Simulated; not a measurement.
# SrTiO3: B on a O site, part 2 of 3

Aim: put B on a O site into a supercell of SrTiO3 (I4/mcm host), relax it, and see where its spin, its levels and any extra charge sit.

DFT PBE, scalar-relativistic, plane waves, PAW. Earlier steps stand in the parts before.

## Step 3: Relaxing the defect cell

Atoms within 3.2 Å of the site are nudged at random by about 0.03 Å, and the nearest get small starting moments, so that symmetry and spin can break.

The input, input.yaml:

```yaml
crystal:
  lattice:
    - [5.511, -5.511, 0.0]
    - [5.511, 5.511, 0.0]
    - [0.0, 0.0, 7.796]
  atoms:
    - { symbol: Sr, position: [0.25, 0.25, 0.75] }
    - { symbol: Sr, position: [0.257293134, 0.7544328624, 0.2513986976], spin: 0.5 }
    - { symbol: Sr, position: [0.7549528961, 0.249226923, 0.2512143071], spin: 0.5 }
    - { symbol: Sr, position: [0.75, 0.75, 0.75] }
    - { symbol: Sr, position: [0.75, 0.25, 0.75] }
    - { symbol: Sr, position: [0.744182433, 0.7473568551, 0.2468571012], spin: 0.5 }
    - { symbol: Sr, position: [0.2503870177, 0.2477179759, 0.2555159354], spin: 0.5 }
    - { symbol: Sr, position: [0.25, 0.75, 0.75] }
    - { symbol: Ti, position: [-0.0038432378, 0.0029246399, -0.0062417732], spin: 0.5 }
    - { symbol: Ti, position: [0.0, 0.5, 0.5] }
    - { symbol: Ti, position: [0.5, 0.0, 0.5] }
    - { symbol: Ti, position: [0.5, 0.5, 0.0] }
    - { symbol: Ti, position: [0.5, 0.0, 0.0] }
    - { symbol: Ti, position: [0.5, 0.5, 0.5] }
    - { symbol: Ti, position: [-0.0035929658, -0.0037312136, 0.5024605248], spin: 0.5 }
    - { symbol: Ti, position: [0.0, 0.5, 0.0] }
    - { symbol: B, position: [-0.0002385608, -0.0001539896, 0.2431439223], spin: 0.5 }
    - { symbol: O, position: [0.0, 0.5, 0.75] }
    - { symbol: O, position: [0.5, 0.0, 0.75] }
    - { symbol: O, position: [0.5, 0.5, 0.25] }
    - { symbol: O, position: [0.5, 0.0, 0.25] }
    - { symbol: O, position: [0.5, 0.5, 0.75] }
    - { symbol: O, position: [0.0, 0.0, 0.75] }
    - { symbol: O, position: [0.0, 0.5, 0.25] }
    - { symbol: O, position: [0.75, 0.4951, 0.0] }
    - { symbol: O, position: [0.7562769066, 0.9936156093, 0.4972874029], spin: 0.5 }
    - { symbol: O, position: [0.25, 0.4951, 0.5] }
    - { symbol: O, position: [0.2461641145, 0.9991835673, 0.0067911626], spin: 0.5 }
    - { symbol: O, position: [0.0008873056, 0.2541792488, 0.0096703391], spin: 0.5 }
    - { symbol: O, position: [0.003057754, 0.7509526507, 0.4972340791], spin: 0.5 }
    - { symbol: O, position: [0.5049, 0.25, 0.5] }
    - { symbol: O, position: [0.5049, 0.75, 0.0] }
    - { symbol: O, position: [0.7473051952, -0.0008955555, 0.0063504152], spin: 0.5 }
    - { symbol: O, position: [0.75, 0.5049, 0.5] }
    - { symbol: O, position: [0.2521880583, 0.0030438601, 0.4920175995], spin: 0.5 }
    - { symbol: O, position: [0.25, 0.5049, 0.0] }
    - { symbol: O, position: [0.4951, 0.25, 0.0] }
    - { symbol: O, position: [0.4951, 0.75, 0.5] }
    - { symbol: O, position: [0.9922814962, 0.2439263081, 0.4970713125], spin: 0.5 }
    - { symbol: O, position: [0.9889979991, 0.7540395693, 0.0023888697], spin: 0.5 }
magnetization:
  spin_polarized: true
basis:
  ecutwfc: 420
  fft_grid_basis: typed
kpoints:
  mp_grid: { grid: [2, 2, 2] }
hamiltonian:
  xc: pbe
  pseudopotentials: { kind: paw }
scf:
  occupations: { method: gaussian, width: 0.05 }
output:
  forces: true
  stress: false
  eigenvalues: false
  bader: false
  write_density: false
  volumetric_format: npy
  populations: true
relax:
  adjacent_minimum: "off"
  max_steps: 30
  f_tol: 0.05
```

Command:

```
$ dft run input.yaml --threads 4 --pin off --max-ram 10240MiB --backend cpu --events-out ev --progress --plain --runs-dir out
```

The log of the run:

```text
settings of this run that can trade accuracy for cost: output.eigenvalues: false. Do not mix this run's numbers with those of runs without the same settings; the input reference describes each key
Warning: RAYON_NUM_THREADS=4 ignored (pool sized by the plan → 4); use --threads N
Engine: dft, aarch64-unknown-linux-gnu
Pseudopotentials: kind: paw
Pseudopotential: Sr, paw, valence charge 10, recommended cutoff 420 eV (normal), Sr.paw
Pseudopotential: Ti, paw, valence charge 12, recommended cutoff 420 eV (normal), Ti.paw
Pseudopotential: B, paw, valence charge 3, recommended cutoff 420 eV (normal), B.paw
Pseudopotential: O, paw, valence charge 6, recommended cutoff 420 eV (normal), O.paw
Functional definition: PBE
  parameter kappa = 0.804
  parameter beta = 0.06672455060314922
  exchange = pbe_x(kappa = kappa, mu = beta*pi^2/3)
  correlation = pbe_c(beta = beta)
Crystal: 40 atoms, lattice volume = 473.547 Å³
Basis set: ecut = 420 eV, 9171 PW (Γ), exchange–correlation on 108×108×108 points (8 copies of the dense FFT grid, shifted against one another)
Bands: 203, of which v1, the nominal top of the filled ones, is band 159 counted from 1 (158 counted from 0)
Symmetry: 1 space group operations
Space group: P1 (ITA 1), of the structure as read, at distance tolerance 7.8e-5 Å
Magnetic group: BNS 1.1 (UNI 1), of the structure as read, at distance tolerance 7.8e-5 Å
k-points: 8
Non-local potential: Sr, projectors of the file, l = 0: 3, l = 1: 2, l = 2: 2
Non-local potential: Ti, projectors of the file, l = 0: 3, l = 1: 2, l = 2: 3, l = 3: 1
Non-local potential: B, projectors of the file, l = 0: 2, l = 1: 2, l = 2: 1
Non-local potential: O, projectors of the file, l = 0: 2, l = 1: 2, l = 2: 1
PAW form: soft (Blöchl's): semilocal exchange-correlation on the pseudo side does not see the compensation charge
PAW one-centre angular grid: Sr, 110 points (default); XC on 64 Gauss nodes
PAW one-centre angular grid: Ti, 590 points (default); XC on 64 Gauss nodes
PAW one-centre angular grid: B, 110 points (default); XC on 64 Gauss nodes
PAW one-centre angular grid: O, 110 points (default); XC on 64 Gauss nodes
Initial density: superposition of atomic densities (chi_scale 0.1, normalization cell, long waves kept (reshape's long-wave potential 0.21 eV rms))
Starting moments: Σ|m| = 7.5 μB on 15 of 40 sites
Initial wavefunctions: pseudopotential atomic-orbital guess
Functional: x = pbe(κ = 0.804, μ = 0.2195149727645171), c = pbe(β = 0.06672455060314922)
SCF iter   1: F=—  HF=-61601.493034 eV  |F-HF|=—  |Δ(HF+E_count)|=         —  Δρ=3.98e-2 (↑3.98e-2 ↓3.43e-2)  dr2=3.05e1  dr2_m=1.30e0  M=1.695 μB ∫|m|=2.329 μB  β_m=0.30  ethr=3.10e-3  ⟨swp⟩=6.7  Hψ=14979  notcnv=0  defer=149
Mixer restart at iter 1: flushing history
preconditioner: auto → Resta (q_TF=auto, 2.552 Å⁻¹)  ε∞=5.2  [insulator: Δε(μ)=0.076 eV  Ē_g=12.826 eV  σ=0.050 eV  W_gap=0.72  n_scr=146 (ndim 8)  ℏωp=26.3 eV  f_vac=0.000  D(μ)=2.81/eV (n_scr^D=6)  ε∞_Penn≈5.2]
spin=Collinear: Resta preconditioning applied to the charge; magnetization (m = ρ↑ − ρ↓) channel mixes plain (no charge-response kernel on spin).
SCF iter   2: F=—  HF=-61604.353787 eV  |F-HF|=—  |Δ(HF+E_count)|=    2.86e0  Δρ=2.42e-2 (↑2.37e-2 ↓2.42e-2)  dr2=1.26e1  dr2_m=7.40e-1  M=1.709 μB ∫|m|=2.150 μB  β_m=0.53  ethr=3.10e-3  ⟨swp⟩=2.9  Hψ=5048  notcnv=0  defer=605
SCF iter   3: F=—  HF=-61614.668413 eV  |F-HF|=—  |Δ(HF+E_count)|=    1.03e1  Δρ=9.49e-3 (↑6.83e-3 ↓9.49e-3)  dr2=1.12e0  dr2_m=8.72e-2  M=1.999 μB ∫|m|=2.112 μB  β_m=0.66  ethr=3.10e-3  ⟨swp⟩=3.1  Hψ=5203  notcnv=0  defer=590
SCF iter   4: F=—  HF=-61616.163012 eV  |F-HF|=—  |Δ(HF+E_count)|=    1.49e0  Δρ=4.94e-3 (↑4.94e-3 ↓4.78e-3)  dr2=4.00e-1  dr2_m=1.19e-2  M=2.000 μB ∫|m|=2.064 μB  β_m=0.69  ethr=3.55e-4  ⟨swp⟩=3.6  Hψ=6712  notcnv=0  defer=567
SCF iter   5: F=—  HF=-61616.176486 eV  |F-HF|=—  |Δ(HF+E_count)|=   1.35e-2  Δρ=3.02e-3 (↑2.74e-3 ↓3.02e-3)  dr2=1.43e-1  dr2_m=3.55e-3  M=2.000 μB ∫|m|=2.053 μB  β_m=0.67  ethr=1.26e-4  ⟨swp⟩=2.8  Hψ=5544  notcnv=0  defer=566
SCF iter   6: F=—  HF=-61616.167679 eV  |F-HF|=—  |Δ(HF+E_count)|=         —  Δρ=8.66e-4 (↑8.66e-4 ↓7.10e-4)  dr2=1.01e-2  dr2_m=3.92e-4  M=2.000 μB ∫|m|=2.044 μB  β_m=0.67  ethr=4.52e-5  ⟨swp⟩=2.0  Hψ=4887  notcnv=0  defer=566
Mixer restart at iter 6: flushing history
SCF iter   7: F=—  HF=-61616.166561 eV  |F-HF|=—  |Δ(HF+E_count)|=   1.12e-3  Δρ=5.68e-4 (↑5.68e-4 ↓4.73e-4)  dr2=4.45e-3  dr2_m=1.46e-4  M=2.000 μB ∫|m|=2.042 μB  β_m=0.63  ethr=3.20e-6  ⟨swp⟩=2.1  Hψ=5373  notcnv=0  defer=563
SCF iter   8: F=—  HF=-61616.166738 eV  |F-HF|=—  |Δ(HF+E_count)|=   1.77e-4  Δρ=2.49e-4 (↑2.49e-4 ↓2.01e-4)  dr2=8.70e-4  dr2_m=4.57e-5  M=2.000 μB ∫|m|=2.041 μB  β_m=0.71  ethr=1.41e-6  ⟨swp⟩=2.0  Hψ=5105  notcnv=0  defer=563
SCF iter   9: F=—  HF=-61616.167126 eV  |F-HF|=—  |Δ(HF+E_count)|=   3.88e-4  Δρ=1.46e-4 (↑1.46e-4 ↓1.28e-4)  dr2=3.39e-4  dr2_m=1.48e-5  M=2.000 μB ∫|m|=2.041 μB  β_m=0.63  ethr=2.74e-7  ⟨swp⟩=2.0  Hψ=5362  notcnv=0  defer=563
SCF iter  10: F=—  HF=-61616.167236 eV  |F-HF|=—  |Δ(HF+E_count)|=   1.10e-4  Δρ=4.97e-5 (↑4.97e-5 ↓4.14e-5)  dr2=2.61e-5  dr2_m=3.08e-6  M=2.000 μB ∫|m|=2.040 μB  β_m=0.66  ethr=1.07e-7  ⟨swp⟩=2.0  Hψ=5347  notcnv=0  defer=563
SCF iter  11: F=—  HF=-61616.167256 eV  |F-HF|=—  |Δ(HF+E_count)|=   1.98e-5  Δρ=2.39e-5 (↑2.39e-5 ↓2.19e-5)  dr2=7.20e-6  dr2_m=7.69e-7  M=2.000 μB ∫|m|=2.040 μB  β_m=0.70  ethr=8.22e-9  ⟨swp⟩=2.0  Hψ=9570  notcnv=0
SCF iter  12: F=-61616.167260 eV  HF=-61616.167260 eV  |F-HF|=9.92e-8  |Δ(HF+E_count)|=   4.36e-6  Δρ=1.18e-5 (↑1.18e-5 ↓9.09e-6)  dr2=1.02e-6  dr2_m=2.64e-7  M=2.000 μB ∫|m|=2.040 μB  ethr=2.27e-9  ⟨swp⟩=3.0  Hψ=6993  notcnv=0
SCF 1 converged in 12 iterations: F = -61616.167260 eV  dr2 = 1.02e-6
relax step   1: F+E_penalty+E_count = -61616.16726028 eV  Δ(F+E_penalty+E_count) = +0.000e0 eV  max|allowed force component| = 1.952e0 eV/Å  Δτ_max = 0.0000 Å  (12 SCF iters, dr2 threshold 6.25e-5 eV, accepted)
[... from here on, the SCF cycles and remarks between the steps are left out ...]
relax step   2: F+E_penalty+E_count = -61616.33957624 eV  Δ(F+E_penalty+E_count) = -1.723e-1 eV  max|allowed force component| = 9.992e-1 eV/Å  Δτ_max = 0.1951 Å  (12 SCF iters, dr2 threshold 1.00e-4 eV, accepted)
relax step   3: F+E_penalty+E_count = -61616.49658491 eV  Δ(F+E_penalty+E_count) = -1.570e-1 eV  max|allowed force component| = 2.132e0 eV/Å  Δτ_max = 0.1204 Å  (11 SCF iters, dr2 threshold 6.24e-5 eV, accepted)
relax step   4: F+E_penalty+E_count = -61616.51515181 eV  Δ(F+E_penalty+E_count) = -1.857e-2 eV  max|allowed force component| = 8.667e-1 eV/Å  Δτ_max = 0.2000 Å  (9 SCF iters, dr2 threshold 1.00e-4 eV, accepted)
relax step   5: F+E_penalty+E_count = -61616.66533072 eV  Δ(F+E_penalty+E_count) = -1.502e-1 eV  max|allowed force component| = 2.691e-1 eV/Å  Δτ_max = 0.2000 Å  (9 SCF iters, dr2 threshold 1.00e-4 eV, accepted)
relax step   6: F+E_penalty+E_count = -61616.66773833 eV  Δ(F+E_penalty+E_count) = -2.408e-3 eV  max|allowed force component| = 3.269e-1 eV/Å  Δτ_max = 0.1143 Å  (11 SCF iters, dr2 threshold 6.98e-6 eV, accepted)
relax step   7: F+E_penalty+E_count = -61616.68432855 eV  Δ(F+E_penalty+E_count) = -1.659e-2 eV  max|allowed force component| = 1.488e-1 eV/Å  Δτ_max = 0.0545 Å  (9 SCF iters, dr2 threshold 1.03e-5 eV, accepted)
relax step   8: F+E_penalty+E_count = -61616.69560824 eV  Δ(F+E_penalty+E_count) = -1.128e-2 eV  max|allowed force component| = 1.597e-1 eV/Å  Δτ_max = 0.0812 Å  (10 SCF iters, dr2 threshold 4.59e-6 eV, accepted)
relax step   9: F+E_penalty+E_count = -61616.69785174 eV  Δ(F+E_penalty+E_count) = -2.243e-3 eV  max|allowed force component| = 2.854e-1 eV/Å  Δτ_max = 0.0523 Å  (10 SCF iters, dr2 threshold 5.28e-6 eV, accepted)
relax step  10: F+E_penalty+E_count = -61616.70878467 eV  Δ(F+E_penalty+E_count) = -1.093e-2 eV  max|allowed force component| = 3.034e-1 eV/Å  Δτ_max = 0.0309 Å  (6 SCF iters, dr2 threshold 8.14e-5 eV, accepted)
relax step  11: F+E_penalty+E_count = -61616.68770293 eV  Δ(F+E_penalty+E_count) = +2.108e-2 eV  max|allowed force component| = 5.735e-1 eV/Å  Δτ_max = 0.1953 Å  (14 SCF iters, dr2 threshold 9.20e-5 eV, rejected (line search))
relax step  12: F+E_penalty+E_count = -61616.71773598 eV  Δ(F+E_penalty+E_count) = -8.951e-3 eV  max|allowed force component| = 2.265e-1 eV/Å  Δτ_max = 0.0865 Å  (17 SCF iters, accepted)
relax step  13: F+E_penalty+E_count = -61616.79302528 eV  Δ(F+E_penalty+E_count) = -7.529e-2 eV  max|allowed force component| = 3.317e-1 eV/Å  Δτ_max = 0.0997 Å  (12 SCF iters, dr2 threshold 2.86e-5 eV, accepted)
relax step  14: F+E_penalty+E_count = -61616.80769849 eV  Δ(F+E_penalty+E_count) = -1.467e-2 eV  max|allowed force component| = 4.956e-1 eV/Å  Δτ_max = 0.1126 Å  (13 SCF iters, dr2 threshold 6.13e-5 eV, accepted)
relax step  15: F+E_penalty+E_count = -61616.80253262 eV  Δ(F+E_penalty+E_count) = +5.166e-3 eV  max|allowed force component| = 3.788e-1 eV/Å  Δτ_max = 0.0937 Å  (9 SCF iters, dr2 threshold 1.00e-4 eV, rejected (line search))
relax step  16: F+E_penalty+E_count = -61616.85010811 eV  Δ(F+E_penalty+E_count) = -4.241e-2 eV  max|allowed force component| = 1.298e-1 eV/Å  Δτ_max = 0.0464 Å  (17 SCF iters, accepted)
relax step  17: F+E_penalty+E_count = -61616.86208104 eV  Δ(F+E_penalty+E_count) = -1.197e-2 eV  max|allowed force component| = 8.090e-2 eV/Å  Δτ_max = 0.0434 Å  (15 SCF iters, accepted)
relax step  18: F+E_penalty+E_count = -61616.88919617 eV  Δ(F+E_penalty+E_count) = -2.712e-2 eV  max|allowed force component| = 3.637e-1 eV/Å  Δτ_max = 0.1078 Å  (15 SCF iters, accepted)
relax step  19: F+E_penalty+E_count = -61617.06443521 eV  Δ(F+E_penalty+E_count) = -1.752e-1 eV  max|allowed force component| = 1.089e0 eV/Å  Δτ_max = 0.1997 Å  (13 SCF iters, dr2 threshold 5.14e-5 eV, accepted)
relax step  20: F+E_penalty+E_count = -61617.64972727 eV  Δ(F+E_penalty+E_count) = -5.853e-1 eV  max|allowed force component| = 1.212e0 eV/Å  Δτ_max = 0.1961 Å  (13 SCF iters, dr2 threshold 1.00e-4 eV, accepted)
relax step  21: F+E_penalty+E_count = -61617.24343409 eV  Δ(F+E_penalty+E_count) = +4.063e-1 eV  max|allowed force component| = 6.318e0 eV/Å  Δτ_max = 0.1952 Å  (17 SCF iters, dr2 threshold 1.00e-4 eV, rejected (line search))
relax step  22: F+E_penalty+E_count = -61618.03178480 eV  Δ(F+E_penalty+E_count) = -3.821e-1 eV  max|allowed force component| = 1.006e0 eV/Å  Δτ_max = 0.0951 Å  (25 SCF iters, accepted)
relax step  23: F+E_penalty+E_count = -61618.08732036 eV  Δ(F+E_penalty+E_count) = -5.554e-2 eV  max|allowed force component| = 1.415e0 eV/Å  Δτ_max = 0.0999 Å  (14 SCF iters, dr2 threshold 1.00e-4 eV, accepted)
relax step  24: F+E_penalty+E_count = -61618.22409639 eV  Δ(F+E_penalty+E_count) = -1.368e-1 eV  max|allowed force component| = 3.822e-1 eV/Å  Δτ_max = 0.0533 Å  (11 SCF iters, dr2 threshold 1.00e-4 eV, accepted)
relax step  25: F+E_penalty+E_count = -61618.21847137 eV  Δ(F+E_penalty+E_count) = +5.625e-3 eV  max|allowed force component| = 6.723e-1 eV/Å  Δτ_max = 0.1404 Å  (18 SCF iters, dr2 threshold 1.07e-5 eV, rejected (line search))
relax step  26: F+E_penalty+E_count = -61618.27412528 eV  Δ(F+E_penalty+E_count) = -5.003e-2 eV  max|allowed force component| = 1.243e-1 eV/Å  Δτ_max = 0.0685 Å  (22 SCF iters, accepted)
relax step  27: F+E_penalty+E_count = -61618.28718798 eV  Δ(F+E_penalty+E_count) = -1.306e-2 eV  max|allowed force component| = 1.952e-1 eV/Å  Δτ_max = 0.1000 Å  (23 SCF iters, accepted)
relax step  28: F+E_penalty+E_count = -61618.29559258 eV  Δ(F+E_penalty+E_count) = -8.405e-3 eV  max|allowed force component| = 1.212e-1 eV/Å  Δτ_max = 0.0274 Å  (19 SCF iters, dr2 threshold 4.03e-6 eV, accepted)
relax step  29: F+E_penalty+E_count = -61618.29478665 eV  Δ(F+E_penalty+E_count) = +8.059e-4 eV  max|allowed force component| = 2.866e-1 eV/Å  Δτ_max = 0.0703 Å  (15 SCF iters, dr2 threshold 5.66e-6 eV, rejected (line search))
relax step  30: F+E_penalty+E_count = -61618.30311366 eV  Δ(F+E_penalty+E_count) = -7.521e-3 eV  max|allowed force component| = 8.859e-2 eV/Å  Δτ_max = 0.0345 Å  (16 SCF iters, accepted)
Step failed. What follows is not a result of the run: it is the report of the last solve that finished, which converged after 16 SCF iterations.
Magnetization: -0.0001 μB (158.5000 up, 158.5000 down)
Absolute magnetization: 0.0003 μB (∫|ρ↑−ρ↓|, with the PAW one-centre terms)
Spin contamination: 0.0000 ħ² per cell (⟨S²⟩ above its minimum at these occupations)
Per-site moments (μB) at R_I (Å): [(1.0583380839748872e-8, 1.009172133826552), (7.042503455344399e-7, 1.0311695302753539), (7.350428547145879e-7, 1.0614248158258466), (-1.5904650886358577e-7, 1.0697770739975212), (-2.7666921882104383e-7, 1.0673795380389206), (-8.734777032657828e-7, 1.0646128511971573), (-1.2457086732943041e-6, 1.0217275200917546), (-2.022566433978111e-7, 1.0404811899036581), (1.1388754855008045e-5, 0.7641052620118242), (-2.036413604609828e-5, 0.7958478601357057), (-1.771183846557084e-5, 0.7533150695242365), (-4.821852519874686e-6, 0.7869669053213737), (-4.171429009102044e-6, 0.7579707306791087), (-2.2555909622436327e-5, 0.7971082424273486), (-9.081057655630245e-6, 0.7890109498391855), (3.2413155966247724e-6, 0.7801524990096198), (4.0698102666512635e-6, 0.5639234083717491), (9.911662540377559e-9, 0.7958478601357057), (1.1651586590878061e-6, 0.7866154540848331), (8.977155512255679e-7, 0.8042068035021379), (1.4443838130466219e-6, 0.8083958627800317), (9.453911220029842e-7, 0.8025327211820608), (3.0431802151826845e-6, 0.7727966110502503), (1.4593539271129413e-6, 0.7974555921238995), (1.377094237214745e-7, 0.7869669053213737), (1.4721122406192404e-6, 0.7890109498391855), (1.9383363391152544e-6, 0.8087370699387487), (9.322084397685926e-7, 0.5639234083717491), (1.8148933510360395e-6, 0.7801524990096198), (3.7369318584490803e-6, 0.7971077413026626), (1.9664147462316074e-6, 0.8045220055496543), (4.3046471173029793e-7, 0.7929143813587147), (2.196023239667544e-7, 0.7579707306791087), (2.05033360065286e-6, 0.7971082424273486), (3.717863641823027e-6, 0.7533150695242365), (1.2929492843283082e-7, 0.7889888005931736), (3.5607704521916837e-7, 0.7957850485783671), (1.8976523509964788e-6, 0.7994402305990532), (-1.1471089270358313e-6, 0.8016474587222772), (-2.175894842338799e-6, 0.7641052620118242)]
Free energy (F): -61618.303114 eV
Harris-Foulkes:  -61618.303114 eV  (|F-HF|=1.13e-8)
Internal energy: -61618.295383 eV  (E = F + TS)
E sigma→0 (E₀):  -61618.299248 eV
Entropy (-TS):   -0.007731 eV (-0.193 meV/atom)
Fermi energy:    12.400644 eV
--- Per-component energies (eV) ---
  E_band       = -1573.920762
  E_kinetic    = 8286.978427
  E_local      = -19028.380427  (includes V_loc(G=0)·N_el)
  E_nonlocal   = 2762.738127
  E_hartree    = 6713.646254
  E_xc         = -3935.415304
  E_vxc        = -4529.327219  (∫ρ·V_xc dr)
  E_paw        = -33638.753075  (= ΣΔE_a)
  E_vpaw       = -2493.282549  (= ΣTr[D̂ρ^β])
  E_aug_tail   = 0.057845  (compensation charges beyond the density's cutoff)
  E_ewald      = -22779.167229
  E_smearing   = -0.007731  (= −TS)
  E_closure    = -0.000000  (closes the sum)
  Σ components = -61618.303114   (vs F -61618.303114, Δ=0.00e0)
--- Forces (eV/Å), atoms counted from 1 ---
  atom   1  Sr     0.00482874    -0.00333904    -0.00558137
  atom   2  Sr     0.02283165    -0.02087348     0.02365254
  atom   3  Sr     0.00004334    -0.01780682     0.01281473
  atom   4  Sr    -0.02014289     0.00586660    -0.01894372
  atom   5  Sr     0.01187647    -0.00100918    -0.02380978
  atom   6  Sr     0.00929401     0.00202138     0.03278068
  atom   7  Sr    -0.01916370     0.00119887    -0.00015673
  atom   8  Sr     0.00512978    -0.00740043    -0.00367550
  atom   9  Ti     0.01679347    -0.01376373     0.06609380
  atom  10  Ti    -0.06488821     0.06128792     0.00256023
  atom  11  Ti    -0.03623409    -0.01706798    -0.00983385
  atom  12  Ti    -0.01352735    -0.00051888    -0.08859195
  atom  13  Ti    -0.02214648     0.01318120     0.04084395
  atom  14  Ti     0.05139202    -0.02021395     0.07984244
  atom  15  Ti    -0.00072429     0.00279864    -0.02649320
  atom  16  Ti    -0.03025943    -0.03776296     0.00738598
  atom  17  B     -0.04426750     0.07797172     0.00217881
  atom  18  O      0.00951199    -0.00619690     0.03383994
  atom  19  O     -0.00081657     0.00622099    -0.00235774
  atom  20  O     -0.00493530     0.01307742     0.00122439
  atom  21  O     -0.00830151     0.00805032    -0.01389878
  atom  22  O     -0.00150724     0.00229522    -0.00277754
  atom  23  O     -0.01140698     0.02466269    -0.00345795
  atom  24  O      0.01721396     0.00281446    -0.03050376
  atom  25  O      0.01493000     0.02673686     0.00710923
  atom  26  O      0.00947959     0.01219180     0.00705367
  atom  27  O      0.03796471    -0.02307845    -0.00923149
  atom  28  O      0.03539909    -0.03909962    -0.02024547
  atom  29  O     -0.00163216     0.02174843    -0.01847828
  atom  30  O      0.00506794    -0.01491245    -0.00224832
  atom  31  O      0.02436480     0.02190925    -0.01174037
  atom  32  O     -0.01576958    -0.00724438     0.01107267
  atom  33  O      0.01358370    -0.02847245    -0.00792229
  atom  34  O     -0.01393178     0.00889225    -0.01107144
  atom  35  O     -0.00417025     0.01617416     0.02410200
  atom  36  O      0.01298961     0.00265042     0.01665720
  atom  37  O      0.02649095    -0.00179267     0.01075350
  atom  38  O     -0.01098251    -0.03563078    -0.01656009
  atom  39  O      0.01332223    -0.02299680    -0.01762604
  atom  40  O     -0.01768088    -0.01257759    -0.03478860
  max |Σ_I F_I| component: 2.85e-5 eV/Å
End of that report.
Error: geometry relaxation did not converge after 30 steps: max|allowed force component| = 8.86e-2 eV/Å (threshold 5.0e-2). Raise `relax.max_steps` over both its present limit and 30, loosen `relax.f_tol`, or start from a geometry closer to equilibrium. Where this run's directory can be resumed (`checkpoint.write`), a resume goes on for up to `relax.max_steps` more
```

It took 31 min on 4 threads of Arm Neoverse V1, shared host; peak memory 2.9 GiB.

```tsv
step	energy from step 1 (eV)	largest force component (eV/Å)
1	0.000	1.952
3	-0.329	2.132
5	-0.498	0.269
7	-0.517	0.149
9	-0.531	0.285
11	-0.520	0.573
13	-0.626	0.332
15	-0.635	0.379
17	-0.695	0.081
19	-0.897	1.089
21	-1.076	6.318
23	-1.920	1.415
25	-2.051	0.672
27	-2.120	0.195
29	-2.128	0.287
```

The walk ended before the forces met the tolerance; the lowest geometry on it is used below, as a partly relaxed defect.

[end of part 2 of 3]
